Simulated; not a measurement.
**LuBi3: densities and their differences**

For LuBi3 at its listed geometry, this session asks how the density differs from that of free atoms, which states sit where, how the functional moves the density, how expansion changes the bonding charge and where a hole goes.

Method: DFT PBE, scalar-relativistic, plane waves, PAW.

## 1. Starting point

It takes space group Pm-3m (No. 221, cubic). Conventional cell: a = 4.940 Å, b = 4.940 Å, c = 4.940 Å, α = 90.00°, β = 90.00°, γ = 90.00°. Around Lu (site symmetry m-3m) lie 12 Bi at 3.49 Å. Bi (site symmetry 4/mmm) has 4 Lu at 3.49 Å and 8 Bi at 3.49 Å as nearest neighbours.

As a file:

```
Lu Bi
1.0
     4.94045    0.00000    0.00000
     0.00000    4.94045    0.00000
     0.00000    0.00000    4.94045
Lu Bi
1 3
Direct
  0.00000 0.00000 0.00000
  0.00000 0.50000 0.50000
  0.50000 0.50000 0.00000
  0.50000 0.00000 0.50000
```

The structure comes from the Materials Project (structure only).

## 2. Self-consistent density

The input, input.yaml:

```yaml
crystal:
  lattice:
    - [4.940447, 0.0, 0.0]
    - [0.0, 4.940447, 0.0]
    - [0.0, 0.0, 4.940447]
  atoms:
    - { symbol: Lu, position: [0.0, 0.0, 0.0] }
    - { symbol: Bi, position: [0.0, 0.5, 0.5] }
    - { symbol: Bi, position: [0.5, 0.5, 0.0] }
    - { symbol: Bi, position: [0.5, 0.0, 0.5] }
basis:
  ecutwfc: 420
  fft_grid_basis: typed
kpoints:
  mp_grid: { grid: [8, 8, 8] }
hamiltonian:
  xc: pbe
  pseudopotentials: { kind: paw }
scf:
  occupations: { method: gaussian, width: 0.05 }
output:
  forces: true
  stress: true
  eigenvalues: true
  bader: true
  write_density: true
  volumetric_format: npy
  elf: true
```

Command:

```bash
dft run input.yaml --threads 1 --pin off --max-ram 2560MiB --backend cpu --events-out ev --progress --plain --runs-dir out
```

What it wrote, shortened:

```text
Warning: RAYON_NUM_THREADS=1 ignored (pool sized by the plan → 1); use --threads N
[...]
Pseudopotentials: kind: paw
Pseudopotential: Lu, paw, valence charge 25, recommended cutoff 420 eV (normal), Lu.paw
Pseudopotential: Bi, paw, valence charge 15, recommended cutoff 420 eV (normal), Bi.paw
Functional definition: PBE
[...]
Crystal: 4 atoms, lattice volume = 120.587 Å³
Basis set: ecut = 420 eV, 2373 PW (Γ), exchange–correlation on 72×72×72 points (8 copies of the dense FFT grid, shifted against one another)
Bands: 42, of which v1, the nominal top of the filled ones, is band 35 counted from 1 (34 counted from 0)
Symmetry: 48 space group operations
Space group: Pm-3m (ITA 221), of the structure as read, at distance tolerance 4.9e-5 Å
k-points: 35 of 512
[...]
SCF iter   1: F=—  HF=-51922.947591 eV  |F-HF|=—  |Δ(HF+E_count)|=         —  Δρ=1.49e-3  dr2=4.24e-3  ethr=1.77e-3  ⟨swp⟩=8.3  Hψ=6250  notcnv=0  defer=1
[...]
SCF iter   9: F=-51922.943918 eV  HF=-51922.943918 eV  |F-HF|=4.07e-9  |Δ(HF+E_count)|=   1.71e-8  Δρ=3.12e-7  dr2=8.30e-11  ethr=2.93e-12  ⟨swp⟩=5.1  Hψ=5459  notcnv=0
[...]
SCF converged after 9 iterations
Free energy (F): -51922.943918 eV
[...]
E sigma→0 (E₀):  -51922.943227 eV
Entropy (-TS):   -0.001382 eV (-0.346 meV/atom)
Fermi energy:    12.714809 eV
[...]
--- Forces (eV/Å), atoms counted from 1 ---
  atom   1  Lu    -0.00000000     0.00000000    -0.00000000
  atom   2  Bi     0.00000000    -0.00000000    -0.00000000
  atom   3  Bi     0.00000000    -0.00000000    -0.00000000
  atom   4  Bi     0.00000000    -0.00000000    -0.00000000
[...]
--- Stress (GPa, compression-positive) ---
       -0.121980      -0.000000      -0.000000
        0.000000      -0.121980       0.000000
       -0.000000       0.000000      -0.121980
  P = ⅓ Tr σ = -0.1220 GPa (-1.220 kbar)
--- Band table (eV; the first three rows and the last of 35) ---
[...]
--- Bader charges: 4 sites ---
  site symbol  charge [e]  shift [e]
     0     Lu      1.3669     0.0000
     1     Bi     -0.4556     0.0000
     2     Bi     -0.4556     0.0000
     3     Bi     -0.4556     0.0000
  estimated error of the sums over rays = 2.0e-4 e
```

Wall time 51 s (1 thread of Arm Neoverse N1, shared host); peak memory 0.43 GiB.

## 3. The fields of the base run

Density in a lattice plane of the grid's cell (edges 4.94 and 4.94 Å, at 0.000 of the third edge), which holds Lu and Bi.

Ten even steps from '0' (0.05 e/Å³) to '9' (47.47 e/Å³):
```
652100000000000000000125
221000000000000000000012
000000000000000000000000
000000000000000000000000
000000000000000000000000
000000000000000000000000
000000000000000000000000
000000000000100000000000
000000000011111000000000
000000000011111000000000
000000000011111000000000
000000000000100000000000
000000000000000000000000
000000000000000000000000
000000000000000000000000
000000000000000000000000
000000000000000000000000
221000000000000000000012
652100000000000000000125
973100000000000000000137
```
Columns run along the first of these edges and rows up along the second, over one cell in 24 and 20 even steps from the bottom left corner. Atoms in the plane (fractional): Lu at (0.00, 0.00), Bi at (0.50, 0.50).

ELF in the same plane.

Ten even steps from '0' (0.06) to '9' (0.86):
```
999962000010001000026999
999741001111111110014799
876410012222222221001467
332100133444444433100123
000001345544444554310000
000123455444444455432100
001134554444444445543110
001234444431113444443210
001234444310001344443210
001234444201310244443210
001234444310001344443210
001234444431113444443210
001134554444444445543110
000123455444444455432100
000001345544444554310000
332100133444444433100123
876410012222222221001467
999741001111111110014799
999962000010001000026999
999962000000000000026999
```
Columns run along the first of these edges and rows up along the second, over one cell in 24 and 20 even steps from the bottom left corner. Atoms in the plane (fractional): Lu at (0.00, 0.00), Bi at (0.50, 0.50).

Both are smooth fields of the valence electrons: close to the nuclei they are not physical.

Maxima of ELF outside the ion cores: 0.49 beside Bi, off the lines to its neighbours, 1.4 Å from Bi.

The reference for the deformation density is the superposition of neutral spherical atoms (taken from a run stopped after its first cycle, not shown).

Deformation density: the crystal less neutral atoms. These are valence pseudo-densities (PAW): inside the atomic spheres they are not the true ones.

Deformation density in a lattice plane of the grid's cell (edges 4.94 and 4.94 Å, at 0.000 of the third edge), which holds Lu and Bi.

Values in 10⁻³ e/Å³, 12 rows by 12 columns:
```
 -6.18   6.55 -21.70 -25.89  -7.92   1.11   3.06   1.11  -7.92 -25.89 -21.70   6.55
-25.81 -21.70 -19.57  -6.10   5.20   6.70   5.30   6.70   5.20  -6.10 -19.57 -21.70
-35.25 -25.89  -6.10  11.37  15.53   8.27   2.16   8.27  15.53  11.37  -6.10 -25.89
-14.24  -7.92   5.20  15.53  14.41  -0.50 -10.31  -0.50  14.41  15.53   5.20  -7.92
 -1.87   1.11   6.70   8.27  -0.50 -14.26  -9.28 -14.26  -0.50   8.27   6.70   1.11
  1.36   3.06   5.30   2.16 -10.31  -9.28  -9.45  -9.28 -10.31   2.16   5.30   3.06
 -1.87   1.11   6.70   8.27  -0.50 -14.26  -9.28 -14.26  -0.50   8.27   6.70   1.11
-14.24  -7.92   5.20  15.53  14.41  -0.50 -10.31  -0.50  14.41  15.53   5.20  -7.92
-35.25 -25.89  -6.10  11.37  15.53   8.27   2.16   8.27  15.53  11.37  -6.10 -25.89
-25.81 -21.70 -19.57  -6.10   5.20   6.70   5.30   6.70   5.20  -6.10 -19.57 -21.70
 -6.18   6.55 -21.70 -25.89  -7.92   1.11   3.06   1.11  -7.92 -25.89 -21.70   6.55
-57.46  -6.18 -25.81 -35.25 -14.24  -1.87   1.36  -1.87 -14.24 -35.25 -25.81  -6.18
```
Columns run along the first of these edges and rows up along the second, over one cell in 12 and 12 even steps from the bottom left corner. Atoms in the plane (fractional): Lu at (0.00, 0.00), Bi at (0.50, 0.50).

- Bi–Lu (3.49 Å): Δρ is +0.01 e/Å³ at the midpoint.
- Outside the cores the largest gain is 0.02 e/Å³, 1.5 Å from a Bi nucleus, and the largest loss 0.04 e/Å³, at the edge of the Lu core regions.
- The rearranged charge, half the integral of |Δρ|, is about 0.13 e an atom.
- Bader charges: Lu +1.37 and Bi −0.46 e.

## 4. Densities by energy window

The windows are set from the levels of the base run, in eV from its Fermi level.

input.yaml: that of step 2 with these lines changed.

```diff
@@ -20,9 +20,28 @@
   occupations: { method: gaussian, width: 0.05 }
+  n_extra_bands: 6
 output:
   forces: true
-  stress: true
+  stress: false
   eigenvalues: true
-  bader: true
-  write_density: true
+  bader: false
+  write_density: false
   volumetric_format: npy
-  elf: true
+  band_densities:
+    - { e_range: [-0.25, 0.25] }
+    - { e_range: [-1.2, 0.0] }
+    - { e_range: [0.0, 1.2] }
+    - { e_range: [-5.4, -3.59] }
+    - { e_range: [-3.59, -1.79] }
+    - { e_range: [-6.24, -6.14] }
+    - { e_range: [-13.12, -9.35] }
+  dos:
+    e_range: [-30, 8]
+    de: 0.02
+    method: { smearing: { sigma: 0.03, scheme: gaussian } }
+    projected: { site_lists: { Bi: [Bi], Lu: [Lu] } }
+checkpoint:
+  read: start.run
+  write: ck
+  compress: false
+  write_wavefunctions: false
+  write_every: 100000
```

Command:

```bash
dft run input.yaml --threads 1 --pin off --max-ram 2560MiB --backend cpu --events-out ev --progress --plain --runs-dir out
```

What it wrote, shortened:

```text
Warning: RAYON_NUM_THREADS=1 ignored (pool sized by the plan → 1); use --threads N
Lu: projections on atomic orbitals take those of the free atom [Kr 4d10] 4f14 5s2 5p6 5d1 6s2, of charge +0.00 (hamiltonian.pseudopotentials.projection_atoms); the dataset's partial waves leave at most 5.1e-5 of an orbital's norm unspanned inside its sphere
scf.n_extra_bands = 6 over 35 filled bands (N_el = 70.0): the run solves 41 bands
[...]
[... 4 set-up lines as earlier in the session ...]
[...]
Crystal: 4 atoms, lattice volume = 120.587 Å³
Basis set: ecut = 420 eV, 2373 PW (Γ), exchange–correlation on 72×72×72 points (8 copies of the dense FFT grid, shifted against one another)
[...]
--- Forces (eV/Å), atoms counted from 1 ---
  atom   1  Lu    -0.00000000    -0.00000000     0.00000000
  atom   2  Bi     0.00000000    -0.00000000    -0.00000000
  atom   3  Bi     0.00000000    -0.00000000     0.00000000
  atom   4  Bi     0.00000000    -0.00000000    -0.00000000
[...]
--- Band table (eV; the first three rows and the last of 35) ---
[...]
--- Band densities, each state counted as filled ---
  window                                       electrons  max residual (eV)  cut levels
  e_range: [-0.25, 0.25]                        0.976562             3.2e-4           0
  e_range: [-1.2, 0]                            2.898438             3.3e-6           0
  e_range: [0, 1.2]                             2.500000             4.6e-4           0
  e_range: [-5.4, -3.59]                        3.179688             2.3e-6           0
  e_range: [-3.59, -1.79]                       4.691406             2.2e-6           0
  e_range: [-6.24, -6.14]                      14.000000             2.1e-6           0
  e_range: [-13.12, -9.35]                      6.000000             2.3e-6           0
```

Run time: 26 s. Hardware: 1 thread of Arm Neoverse N1, shared host; peak memory 0.43 GiB.

| window (eV from the Fermi level) | what it holds | electrons a cell | main Löwdin character |
| --- | --- | --- | --- |
| −13.1 to −9.3 eV | a separate group of bands | 6.00 | Bi 6s (85 %) and Bi 6p (10 %) |
| −6.24 to −6.14 eV | a separate group of bands | 14.00 | Lu 4f (over 95 %) |
| −5.4 to −3.6 eV | the lower third of the occupied valence band | 3.18 | Bi 6p (80 %) |
| −3.6 to −1.8 eV | the middle third of the occupied valence band | 4.69 | Bi 6p (80 %) and Lu 5d (15 %) |
| −1.2 to 0.0 eV | the filled states just under the Fermi level | 2.90 | Bi 6p (65 %) and Lu 5d (20 %) |
| −0.25 to +0.25 eV | the states at the Fermi level | 0.98 | Bi 6p (55 %), Lu 5d (25 %) and Lu 6s (15 %) |
| 0.0 to +1.2 eV | the empty states just over the Fermi level | 2.50 | Bi 6p (55 %), Lu 5d (30 %) and Lu 6s (10 %) |

Density of the states at the Fermi level, scaled to one electron a cell, in a lattice plane of the grid's cell (edges 4.94 and 4.94 Å, at 0.000 of the third edge), which holds Lu and Bi.

Ten even steps from '0' (2.94 × 10⁻³ per Å³) to '9' (49.77 × 10⁻³ per Å³):
```
753222111000000011122235
332222111000000011122223
222222111000000011122222
222222111100000111122222
111111111111111111111111
111111111111111111111111
000011112211111221111000
000001112110001121110000
000000111111111111100000
000000111011111011100000
000000111111111111100000
000001112110001121110000
000011112211111221111000
111111111111111111111111
111111111111111111111111
222222111100000111122222
222222111000000011122222
332222111000000011122223
753222111000000011122235
974222111000000011122247
```
Columns run along the first of these edges and rows up along the second, over one cell in 24 and 20 even steps from the bottom left corner. Atoms in the plane (fractional): Lu at (0.00, 0.00), Bi at (0.50, 0.50).

Löwdin projections on the PAW files' atomic orbitals give Bi 6p (55 %), Lu 5d (25 %) and Lu 6s (15 %). In space (atomic cells sized by Bader volumes) the density divides as Bi about 75 % and Lu about 25 %. The states are spread widely through the cell.

## 5. The same cell with PBEsol

input.yaml: that of step 2 with these lines changed.

```diff
@@ -16,3 +16,3 @@
 hamiltonian:
-  xc: pbe
+  xc: pbesol
   pseudopotentials: { kind: paw }
@@ -27,2 +27 @@
   volumetric_format: npy
-  elf: true
```

Command:

```bash
dft run input.yaml --threads 1 --pin off --max-ram 2560MiB --backend cpu --events-out ev --progress --plain --runs-dir out
```

What it wrote, shortened:

```text
Warning: RAYON_NUM_THREADS=1 ignored (pool sized by the plan → 1); use --threads N
[...]
[... 3 set-up lines as earlier in the session ...]
Functional definition: PBEsol
[...]
Crystal: 4 atoms, lattice volume = 120.587 Å³
Basis set: ecut = 420 eV, 2373 PW (Γ), exchange–correlation on 72×72×72 points (8 copies of the dense FFT grid, shifted against one another)
Bands: 42, of which v1, the nominal top of the filled ones, is band 35 counted from 1 (34 counted from 0)
[... 2 set-up lines as earlier in the session ...]
k-points: 35 of 512
[...]
SCF iter   1: F=—  HF=-51338.505848 eV  |F-HF|=—  |Δ(HF+E_count)|=         —  Δρ=1.90e-3  dr2=6.32e-3  ethr=1.77e-3  ⟨swp⟩=8.5  Hψ=6297  notcnv=0  defer=1
[...]
SCF converged after 8 iterations
Free energy (F): -51338.501543 eV
[...]
E sigma→0 (E₀):  -51338.500849 eV
Entropy (-TS):   -0.001388 eV (-0.347 meV/atom)
Fermi energy:    12.535425 eV
[...]
--- Forces (eV/Å), atoms counted from 1 ---
  atom   1  Lu    -0.00000000     0.00000000     0.00000000
  atom   2  Bi     0.00000000     0.00000000     0.00000000
  atom   3  Bi     0.00000000     0.00000000     0.00000000
  atom   4  Bi     0.00000000    -0.00000000     0.00000000
[...]
--- Stress (GPa, compression-positive) ---
       -2.884764       0.000000       0.000000
        0.000000      -2.884764       0.000000
        0.000000       0.000000      -2.884764
  P = ⅓ Tr σ = -2.8848 GPa (-28.848 kbar)
--- Band table (eV; the first three rows and the last of 35) ---
[...]
--- Bader charges: 4 sites ---
  site symbol  charge [e]  shift [e]
     0     Lu      1.3396     0.0000
     1     Bi     -0.4465     0.0000
     2     Bi     -0.4465     0.0000
     3     Bi     -0.4465     0.0000
  estimated error of the sums over rays = 1.9e-4 e
```

Run time: 42 s. Hardware: 1 thread of Arm Neoverse N1, shared host; peak memory 0.43 GiB.

## 6. The cell at 106 % of its volume

Fractional coordinates and the k mesh are kept.

input.yaml: that of step 2 with these lines changed.

```diff
@@ -2,5 +2,5 @@
   lattice:
-    - [4.940447, 0.0, 0.0]
-    - [0.0, 4.940447, 0.0]
-    - [0.0, 0.0, 4.940447]
+    - [5.0373431097, 0.0, 0.0]
+    - [0.0, 5.0373431097, 0.0]
+    - [0.0, 0.0, 5.0373431097]
   atoms:
```

Command:

```bash
dft run input.yaml --threads 1 --pin off --max-ram 2560MiB --backend cpu --events-out ev --progress --plain --runs-dir out
```

What it wrote, shortened:

```text
Warning: RAYON_NUM_THREADS=1 ignored (pool sized by the plan → 1); use --threads N
[...]
[... 4 set-up lines as earlier in the session ...]
[...]
Crystal: 4 atoms, lattice volume = 127.822 Å³
Basis set: ecut = 420 eV, 2517 PW (Γ), exchange–correlation on 72×72×72 points (8 copies of the dense FFT grid, shifted against one another)
Bands: 42, of which v1, the nominal top of the filled ones, is band 35 counted from 1 (34 counted from 0)
[... 1 set-up line as earlier in the session ...]
Space group: Pm-3m (ITA 221), of the structure as read, at distance tolerance 5.0e-5 Å
k-points: 35 of 512
[...]
SCF iter   1: F=—  HF=-51922.876623 eV  |F-HF|=—  |Δ(HF+E_count)|=         —  Δρ=1.58e-3  dr2=5.47e-3  ethr=1.77e-3  ⟨swp⟩=9.1  Hψ=6284  notcnv=0  defer=2
[...]
SCF converged after 9 iterations
Free energy (F): -51922.872711 eV
[...]
E sigma→0 (E₀):  -51922.871645 eV
Entropy (-TS):   -0.002132 eV (-0.533 meV/atom)
Fermi energy:    11.773305 eV
[...]
--- Forces (eV/Å), atoms counted from 1 ---
  atom   1  Lu    -0.00000000     0.00000000    -0.00000000
  atom   2  Bi     0.00000000     0.00000000    -0.00000000
  atom   3  Bi     0.00000000     0.00000000     0.00000000
  atom   4  Bi    -0.00000000    -0.00000000    -0.00000000
[...]
--- Stress (GPa, compression-positive) ---
       -2.866935       0.000000      -0.000000
        0.000000      -2.866935       0.000000
        0.000000       0.000000      -2.866935
  P = ⅓ Tr σ = -2.8669 GPa (-28.669 kbar)
--- Band table (eV; the first three rows and the last of 35) ---
[...]
--- Bader charges: 4 sites ---
  site symbol  charge [e]  shift [e]
     0     Lu      1.3524     0.0000
     1     Bi     -0.4508     0.0000
     2     Bi     -0.4508     0.0000
     3     Bi     -0.4508     0.0000
  estimated error of the sums over rays = 2.2e-4 e
```

It took 52 s on 1 thread of Arm Neoverse N1, shared host; peak memory 0.44 GiB.

Deformation density at this volume.

Deformation density in a lattice plane of the grid's cell (edges 5.04 and 5.04 Å, at 0.000 of the third edge), which holds Lu and Bi.

Values in 10⁻³ e/Å³, 12 rows by 12 columns:
```
 -3.49   5.79 -24.52 -25.45  -6.95   1.86   3.70   1.86  -6.95 -25.45 -24.52   5.79
-28.94 -24.52 -20.71  -5.88   5.28   6.64   5.28   6.64   5.28  -5.88 -20.71 -24.52
-34.85 -25.45  -5.88  10.75  14.39   7.10   1.26   7.10  14.39  10.75  -5.88 -25.45
-12.90  -6.95   5.28  14.39  12.50  -0.62  -9.31  -0.62  12.50  14.39   5.28  -6.95
 -0.84   1.86   6.64   7.10  -0.62 -11.54  -7.51 -11.54  -0.62   7.10   6.64   1.86
  2.18   3.70   5.28   1.26  -9.31  -7.51  -8.27  -7.51  -9.31   1.26   5.28   3.70
 -0.84   1.86   6.64   7.10  -0.62 -11.54  -7.51 -11.54  -0.62   7.10   6.64   1.86
-12.90  -6.95   5.28  14.39  12.50  -0.62  -9.31  -0.62  12.50  14.39   5.28  -6.95
-34.85 -25.45  -5.88  10.75  14.39   7.10   1.26   7.10  14.39  10.75  -5.88 -25.45
-28.94 -24.52 -20.71  -5.88   5.28   6.64   5.28   6.64   5.28  -5.88 -20.71 -24.52
 -3.49   5.79 -24.52 -25.45  -6.95   1.86   3.70   1.86  -6.95 -25.45 -24.52   5.79
-48.89  -3.49 -28.94 -34.85 -12.90  -0.84   2.18  -0.84 -12.90 -34.85 -28.94  -3.49
```
Columns run along the first of these edges and rows up along the second, over one cell in 12 and 12 even steps from the bottom left corner. Atoms in the plane (fractional): Lu at (0.00, 0.00), Bi at (0.50, 0.50).

What does the deformation density say about the bonding?

Bi–Lu (3.56 Å): Δρ is +0.01 e/Å³ at the midpoint. Outside the cores the largest gain is 0.02 e/Å³, 1.5 Å from a Bi nucleus, and the largest loss 0.04 e/Å³, at the edge of the Lu core regions. The rearranged charge, half the integral of |Δρ|, is about 0.14 e an atom. Bader charges: Lu +1.35 and Bi −0.45 e.

Does the calculation give a gap?

It is metallic at this level of theory.

(Continued in part 2 of 2.)
